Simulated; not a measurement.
# Sm2ZnTe3: one candidate of a structure search

Where does this trial cell of Sm2ZnTe3 go when cell and atoms are let free, and does the end survive a random kick?

Program: an electronic-structure code. Level of theory: DFT PBE, scalar-relativistic, plane waves, PAW; 4f electrons in the core of a trivalent norm-conserving potential. These are calculated values, not measurements.

**1. The system as given**

Symmetry: R-3m, No. 166, trigonal system. The conventional cell has a = 6.297 Å, b = 6.297 Å, c = 14.935 Å, α = 90.00°, β = 90.00°, γ = 120.00°. Sm (site symmetry 3m) is surrounded by 9 Te at 3.60 to 3.66 Å and 3 Zn at 3.69 Å and 4 Sm at 3.75 to 3.84 Å. Zn (site symmetry -3m) is surrounded by 6 Te at 3.08 Å. Te (site symmetry 2/m) has 2 Zn at 3.08 Å and 4 Te at 3.15 Å and 6 Sm at 3.60 to 3.66 Å in its first shell of neighbours.

Structure file:

```
Sm Zn Te
1.0
     3.14864    1.81787    4.97840
    -3.14864    1.81787    4.97840
     0.00000   -3.63573    4.97840
Sm Zn Te
2 1 3
Direct
  0.62547 0.62547 0.62547
  0.37453 0.37453 0.37453
  0.00000 0.00000 0.00000
  0.00000 0.50000 0.00000
  0.50000 0.00000 0.00000
  0.00000 0.00000 0.50000
```

The cell is invented: species swapped into a database cell of Ta2MnV3 (R-3m, No. 166), with Sm on the Ta sites, Zn on the Mn sites and Te on the V sites. Its size is a rough estimate.

**2. Probe: one point on a coarse mesh**

Contents of input.yaml:

```yaml
crystal:
  lattice:
    - [3.1486371, 1.81786648, 4.97839913]
    - [-3.1486371, 1.81786648, 4.97839913]
    - [0.0, -3.63573295, 4.97839913]
  atoms:
    - { symbol: Sm, position: [0.62547439, 0.62547439, 0.62547439] }
    - { symbol: Sm, position: [0.37452561, 0.37452561, 0.37452561] }
    - { symbol: Zn, position: [0.0, 0.0, 0.0] }
    - { symbol: Te, position: [0.0, 0.5, 0.0] }
    - { symbol: Te, position: [0.5, 0.0, 0.0] }
    - { symbol: Te, position: [0.0, 0.0, 0.5] }
basis:
  ecutwfc: 690
kpoints:
  mp_grid: { grid: [3, 3, 3] }
hamiltonian:
  xc: pbe
  pseudopotentials:
    kind: paw
    paw: { Sm: "pseudopotentials/pbe/nc/lanthanide_3plus/Sm.nc.paw" }
scf:
  occupations: { method: gaussian, width: 0.1 }
  lower_state_search: "off"
output:
  forces: true
  stress: true
  eigenvalues: true
```

On the command line:

```
$ dft run input.yaml --threads 1 --pin off --max-ram 2560MiB --backend cpu --events-out ev --progress --plain --runs-dir out
```

Log, shortened:

```text
[...]
SCF converged after 10 iterations
Free energy (F): -26440.626058 eV
[...]
E sigma→0 (E₀):  -26440.610062 eV
Entropy (-TS):   -0.031992 eV (-5.332 meV/atom)
Fermi energy:    11.412800 eV
[...]
--- Forces (eV/Å), atoms counted from 1 ---
  atom   1  Sm    -0.00000000    -0.00000000    -0.11362537
  atom   2  Sm     0.00000000     0.00000000     0.11362537
  atom   3  Zn    -0.00000000     0.00000000     0.00000000
  atom   4  Te    -0.00000000    -0.00000000     0.00000000
  atom   5  Te    -0.00000000    -0.00000000    -0.00000000
  atom   6  Te     0.00000000     0.00000000     0.00000000
[...]
--- Stress (GPa, compression-positive) ---
        2.336834       0.000000       0.000000
        0.000000       2.336834      -0.000000
        0.000000      -0.000000      -7.027438
  P = ⅓ Tr σ = -0.7846 GPa (-7.846 kbar)
--- Band table (eV; the first three rows and the last of 6) ---
[...]
```

Wall time 8.7 s (1 thread of Arm Neoverse V1, shared host); peak memory 0.54 GiB.

Read-out: pressure -0.8 GPa, largest force 0.11 eV/Å, gap on this mesh none (metal). The coarse relaxation is skipped.

(Part 1 of 4 ends here.)
